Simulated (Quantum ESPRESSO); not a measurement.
# Ge2W under changes of volume

One of the cells (15.049 Å³/atom); the others are scaled copies at fixed shape and fractional positions:

```
CELL_PARAMETERS angstrom
-1.66000 1.66000 4.09600
1.66000 -1.66000 4.09600
1.66000 1.66000 -4.09600
ATOMIC_POSITIONS crystal
W 0.00000 0.00000 0.00000
Ge 0.66670 0.66670 0.00000
Ge 0.33330 0.33330 0.00000
```

| Property | Result |
| --- | --- |
| Program | Quantum ESPRESSO 7.5 |
| Functional | PBEsol |
| Potentials or basis | GBRV 1.5 PBEsol |
| Cutoff | 762 eV |
| Density cutoff | 6095 eV |
| k mesh | 11 × 11 × 11 |
| Occupations | fermi-dirac, width 0.05 eV |
| Spin | no spin polarisation |

```csv
volume (Å³/atom),energy over the lowest point (meV/atom),pressure (GPa)
14.146,23.01,11.0
14.447,7.13,6.1
14.748,0.00,1.7
15.049,0.67,-2.2
15.350,8.29,-5.7
15.651,22.10,-8.9
15.952,?,?
```

What does the run at 15.952 Å³/atom give?

Energy over the lowest point 41.42 meV/atom; pressure -11.6 GPa.

Worked out: A Birch-Murnaghan fit of order 3 (a polynomial in V^(-2/3)) to the other rows has its minimum at 14.87 Å³/atom with B0 = V·E''(V) = 195 GPa and B' = 4.7 at fixed shape and positions, which overstates the stiffness. It gives 41.43 meV/atom at 15.952 Å³/atom, against the run's 41.42, and -dE/dV = -11.6 GPa, against -11.6.

Energies are extrapolated to zero smearing.

Cost: 7 timed runs behind this (PBEsol single point; inputs of 3 atoms) took 75 to 88 s of wall time each (median 80 s), on 2 MPI ranks of Intel Xeon Platinum 8488C (Sapphire Rapids). Launch command: `OMP_NUM_THREADS=1 mpirun -n 2 pw.x -nk 2 -in pw.in > pw.out`. The hosts were shared with other jobs, which can slow a run.
